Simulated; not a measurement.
# Ca: energies, forces and stress near the listed structure, part 2 of 2

Aim: see how energy, forces, stress and gap of Ca answer to moves of single atoms, further strains and shifts, swapped elements, distortions that keep the symmetry. Nothing is relaxed unless a step says so.

DFT PBE, scalar-relativistic, plane waves, PAW.

**7. A single atom displaced**

The change: atom 1 (Ca) moved by 0.38 Å.

File input.yaml:

```yaml
crystal:
  lattice:
    - [-2.2052049036, 2.2052049036, 2.19611481]
    - [2.2052049036, -2.2052049036, 2.19611481]
    - [2.2052049036, 2.2052049036, -2.19611481]
  atoms:
    - { symbol: Ca, position: [0.58537805, 0.58537805, 0.0] }
basis:
  ecutwfc: 420
kpoints:
  mp_grid: { grid: [12, 12, 12] }
hamiltonian:
  xc: pbe
scf:
  occupations: { method: gaussian, width: 0.1 }
output:
  forces: true
  stress: true
  eigenvalues: true
```

The log of the run, cut to the lines that bear on the results:

```text
Warning: RAYON_NUM_THREADS=1 ignored (pool sized by the plan → 1); use --threads N
[...]
Pseudopotentials: kind: paw
Pseudopotential: Ca, paw, valence charge 10, recommended cutoff 420 eV (normal), Ca.paw
Functional definition: PBE
[...]
Crystal: 1 atoms, lattice volume = 42.718 Å³
Basis set: ecut = 420 eV, 871 PW (Γ), exchange–correlation on 54×54×54 points (8 copies of the dense FFT grid, shifted against one another)
Bands: 9, of which v1, the nominal top of the filled ones, is band 5 counted from 1 (4 counted from 0)
Symmetry: 16 space group operations
Space group: I4/mmm (ITA 139), of the structure as read, at distance tolerance 3.5e-5 Å
k-points: 163 of 1728
[...]
SCF iter   1: F=—  HF=-1816.845913 eV  |F-HF|=—  |Δ(HF+E_count)|=         —  Δρ=1.06e-3  dr2=5.26e-4  ethr=1.77e-3  ⟨swp⟩=6.0  Hψ=12144  notcnv=0
[...]
SCF iter   6: F=-1816.846017 eV  HF=-1816.846017 eV  |F-HF|=2.00e-10  |Δ(HF+E_count)|=   4.90e-9  Δρ=7.38e-7  dr2=1.25e-10  ethr=1.59e-10  ⟨swp⟩=1.2  Hψ=4527  notcnv=0
[...]
SCF converged after 6 iterations
Free energy (F): -1816.846017 eV
[...]
E sigma→0 (E₀):  -1816.841360 eV
Entropy (-TS):   -0.009313 eV (-9.313 meV/atom)
Fermi energy:    4.922741 eV
[...]
--- Forces (eV/Å), atoms counted from 1 ---
  atom   1  Ca    -0.00000000     0.00000000    -0.00000000
[...]
--- Stress (GPa, compression-positive) ---
       -0.217798       0.000000       0.000000
        0.000000      -0.217798       0.000000
        0.000000       0.000000      -0.226083
  P = ⅓ Tr σ = -0.2206 GPa (-2.206 kbar)
--- Band table (eV; the first three rows and the last of 163) ---
  k-point 0: bands = ["-37.1950", "-18.1115", "-18.1107", "-18.1107", "0.8638", "7.1694", "7.1876", "7.1876", "8.2089"]
[...]
```

Wall time 3.5 s (1 thread of an x86-64 CPU, shared host); peak memory 0.41 GiB.

**8. A change within the space group**

Against the listed cell: strain xx, yy, zz, yz, xz, xy = -3.6, -3.6, -2.1, +0.0, +0.0, +0.0 %.

File input.yaml:

```yaml
crystal:
  lattice:
    - [-2.1263247242, 2.1263247242, 2.1505015054]
    - [2.1263247242, -2.1263247242, 2.1505015054]
    - [2.1263247242, 2.1263247242, -2.1505015054]
  atoms:
    - { symbol: Ca, position: [0.5, 0.5, 0.0] }
basis:
  ecutwfc: 420
kpoints:
  mp_grid: { grid: [14, 14, 14] }
hamiltonian:
  xc: pbe
scf:
  occupations: { method: gaussian, width: 0.1 }
output:
  forces: true
  stress: true
  eigenvalues: true
  populations: true
```

The log of the run, cut to the lines that bear on the results:

```text
Warning: RAYON_NUM_THREADS=1 ignored (pool sized by the plan → 1); use --threads N
[...]
[... 3 set-up lines as earlier in the session ...]
[...]
Crystal: 1 atoms, lattice volume = 38.892 Å³
Basis set: ecut = 420 eV, 767 PW (Γ), exchange–correlation on 50×50×50 points (8 copies of the dense FFT grid, shifted against one another)
Bands: 9, of which v1, the nominal top of the filled ones, is band 5 counted from 1 (4 counted from 0)
[... 2 set-up lines as earlier in the session ...]
k-points: 244 of 2744
[...]
SCF iter   1: F=—  HF=-1816.833084 eV  |F-HF|=—  |Δ(HF+E_count)|=         —  Δρ=9.91e-4  dr2=1.66e-4  ethr=1.77e-3  ⟨swp⟩=6.1  Hψ=18418  notcnv=0
[...]
SCF iter   6: F=-1816.833224 eV  HF=-1816.833224 eV  |F-HF|=3.93e-11  |Δ(HF+E_count)|=   4.39e-9  Δρ=7.10e-7  dr2=2.27e-10  ethr=5.55e-11  ⟨swp⟩=1.3  Hψ=6782  notcnv=0
[...]
SCF converged after 6 iterations
Free energy (F): -1816.833224 eV
[...]
E sigma→0 (E₀):  -1816.829407 eV
Entropy (-TS):   -0.007635 eV (-7.635 meV/atom)
Fermi energy:    5.597531 eV
[...]
--- Forces (eV/Å), atoms counted from 1 ---
  atom   1  Ca     0.00000000    -0.00000000     0.00000000
[...]
--- Stress (GPa, compression-positive) ---
        1.444930      -0.000000       0.000000
       -0.000000       1.444930      -0.000000
        0.000000       0.000000       1.479742
  P = ⅓ Tr σ = 1.4565 GPa (14.565 kbar)
--- Band table (eV; the first three rows and the last of 244) ---
  k-point 0: bands = ["-36.2824", "-17.1865", "-17.1865", "-17.1836", "1.3740", "7.9826", "7.9826", "8.0371", "9.1065"]
[...]
--- Löwdin populations: 1 site ---
  site symbol       q [e]
     0     Ca      9.5022
  spilling = 0.049776 (of n_electrons = 10.000000)
```

Run time: 6.6 s. Hardware: 1 thread of an x86-64 CPU, shared host; peak memory 0.41 GiB.

Per atom:

| atom | Löwdin electrons |
| --- | --- |
| Ca1 | 9.50 |

The Löwdin counts miss 0.50 of the 10 electrons, which the atomic orbitals do not span, so they are no charges.

**9. A single atom displaced**

What differs from the listed cell: atom 1 (Ca) moved by 0.05 Å.

File input.yaml:

```yaml
crystal:
  lattice:
    - [-2.2052049036, 2.2052049036, 2.19611481]
    - [2.2052049036, -2.2052049036, 2.19611481]
    - [2.2052049036, 2.2052049036, -2.19611481]
  atoms:
    - { symbol: Ca, position: [0.4954284942, 0.4935737913, 0.0068474363] }
basis:
  ecutwfc: 420
kpoints:
  mp_grid: { grid: [12, 12, 12] }
hamiltonian:
  xc: pbe
scf:
  occupations: { method: gaussian, width: 0.1 }
output:
  forces: true
  stress: true
  eigenvalues: true
```

The log of the run, cut to the lines that bear on the results:

```text
Warning: RAYON_NUM_THREADS=1 ignored (pool sized by the plan → 1); use --threads N
[...]
[... 3 set-up lines as earlier in the session ...]
[...]
Crystal: 1 atoms, lattice volume = 42.718 Å³
Basis set: ecut = 420 eV, 871 PW (Γ), exchange–correlation on 54×54×54 points (8 copies of the dense FFT grid, shifted against one another)
Bands: 9, of which v1, the nominal top of the filled ones, is band 5 counted from 1 (4 counted from 0)
[... 2 set-up lines as earlier in the session ...]
k-points: 163 of 1728
[...]
SCF iter   1: F=—  HF=-1816.845914 eV  |F-HF|=—  |Δ(HF+E_count)|=         —  Δρ=1.06e-3  dr2=5.26e-4  ethr=1.77e-3  ⟨swp⟩=6.0  Hψ=12144  notcnv=0
[...]
SCF iter   6: F=-1816.846017 eV  HF=-1816.846017 eV  |F-HF|=2.00e-10  |Δ(HF+E_count)|=   4.91e-9  Δρ=7.38e-7  dr2=1.25e-10  ethr=1.59e-10  ⟨swp⟩=1.3  Hψ=4530  notcnv=0
[...]
SCF converged after 6 iterations
Free energy (F): -1816.846017 eV
[...]
E sigma→0 (E₀):  -1816.841360 eV
Entropy (-TS):   -0.009313 eV (-9.313 meV/atom)
Fermi energy:    4.922741 eV
[...]
--- Forces (eV/Å), atoms counted from 1 ---
  atom   1  Ca    -0.00000000     0.00000000    -0.00000000
[...]
--- Stress (GPa, compression-positive) ---
       -0.217798       0.000000       0.000000
        0.000000      -0.217798       0.000000
       -0.000000       0.000000      -0.226083
  P = ⅓ Tr σ = -0.2206 GPa (-2.206 kbar)
--- Band table (eV; the first three rows and the last of 163) ---
  k-point 0: bands = ["-37.1950", "-18.1115", "-18.1107", "-18.1107", "0.8638", "7.1694", "7.1876", "7.1876", "8.2089"]
[...]
```

It took 4.8 s on 1 thread of an x86-64 CPU, shared host; peak memory 0.41 GiB.

**10. A change within the space group**

Against the listed cell: strain xx, yy, zz, yz, xz, xy = +1.0, +1.0, +2.5, +0.0, +0.0, +0.0 %.

File input.yaml:

```yaml
crystal:
  lattice:
    - [-2.2267056514, 2.2267056514, 2.2504686515]
    - [2.2267056514, -2.2267056514, 2.2504686515]
    - [2.2267056514, 2.2267056514, -2.2504686515]
  atoms:
    - { symbol: Ca, position: [0.5, 0.5, 0.0] }
basis:
  ecutwfc: 420
kpoints:
  mp_grid: { grid: [14, 14, 14] }
hamiltonian:
  xc: pbe
scf:
  occupations: { method: gaussian, width: 0.1 }
output:
  forces: true
  stress: true
  eigenvalues: true
  populations: true
```

The log of the run, cut to the lines that bear on the results:

```text
Warning: RAYON_NUM_THREADS=1 ignored (pool sized by the plan → 1); use --threads N
[...]
[... 3 set-up lines as earlier in the session ...]
[...]
Crystal: 1 atoms, lattice volume = 44.633 Å³
Basis set: ecut = 420 eV, 903 PW (Γ), exchange–correlation on 54×54×54 points (8 copies of the dense FFT grid, shifted against one another)
Bands: 9, of which v1, the nominal top of the filled ones, is band 5 counted from 1 (4 counted from 0)
[... 2 set-up lines as earlier in the session ...]
k-points: 244 of 2744
[...]
SCF iter   1: F=—  HF=-1816.840164 eV  |F-HF|=—  |Δ(HF+E_count)|=         —  Δρ=1.02e-3  dr2=6.69e-4  ethr=1.77e-3  ⟨swp⟩=6.1  Hψ=18156  notcnv=0
[...]
SCF iter   6: F=-1816.840228 eV  HF=-1816.840228 eV  |F-HF|=1.98e-10  |Δ(HF+E_count)|=   4.30e-9  Δρ=6.28e-7  dr2=8.97e-11  ethr=2.36e-10  ⟨swp⟩=2.0  Hψ=6985  notcnv=0
[...]
SCF converged after 6 iterations
Free energy (F): -1816.840228 eV
[...]
E sigma→0 (E₀):  -1816.835976 eV
Entropy (-TS):   -0.008505 eV (-8.505 meV/atom)
Fermi energy:    4.617915 eV
[...]
--- Forces (eV/Å), atoms counted from 1 ---
  atom   1  Ca     0.00000000     0.00000000     0.00000000
[...]
--- Stress (GPa, compression-positive) ---
       -0.883316       0.000000       0.000000
        0.000000      -0.883316      -0.000000
        0.000000      -0.000000      -0.851555
  P = ⅓ Tr σ = -0.8727 GPa (-8.727 kbar)
--- Band table (eV; the first three rows and the last of 244) ---
  k-point 0: bands = ["-37.6007", "-18.5212", "-18.5212", "-18.5196", "0.6460", "6.8040", "6.8040", "6.8483", "7.7838"]
[...]
--- Löwdin populations: 1 site ---
  site symbol       q [e]
     0     Ca      9.4920
  spilling = 0.050804 (of n_electrons = 10.000000)
```

Run time: 7.3 s. Hardware: 1 thread of an x86-64 CPU, shared host; peak memory 0.43 GiB.

By site:

| atom | Löwdin electrons |
| --- | --- |
| Ca1 | 9.49 |

The Löwdin counts miss 0.51 of the 10 electrons, which the atomic orbitals do not span, so they are no charges.

**11. All points side by side**

What follows sums up all 2 parts.

```
step                                                case  energy (meV/atom)  pressure (GPa)  largest force (eV/Å)  gap on the mesh (eV)
   3  substitution of an element, cell strained: Ca → Be                n/a           -23.0                  0.00                  0.00
   4                     a change within the space group               +0.0             0.9                  0.00                  0.00
   5                     a change within the space group               +0.7             0.9                  0.00                  0.00
   6                a distortion that keeps the symmetry               -4.9            -0.1                  0.00                  0.00
   7                             a single atom displaced              -3.1*            -0.2                  0.00                  0.00
   8                     a change within the space group               +8.9             1.5                  0.00                  0.00
   9                             a single atom displaced              -3.1*            -0.2                  0.00                  0.00
  10                     a change within the space group               +2.3            -0.9                  0.00                  0.00
```

Energies are counted from step 4, with the smearing taken to zero; a star marks another k mesh, which can shift energies by itself, so starred rows don't rank against the others. Other atoms or functionals have another zero of energy (n/a). A gap of 0.00 means none on the mesh at this level.

**Reading.** With one atom in the cell, moving it shifts the whole crystal, so no force arises from that. The distorted cells of the listed formula and level show no gap on the mesh.
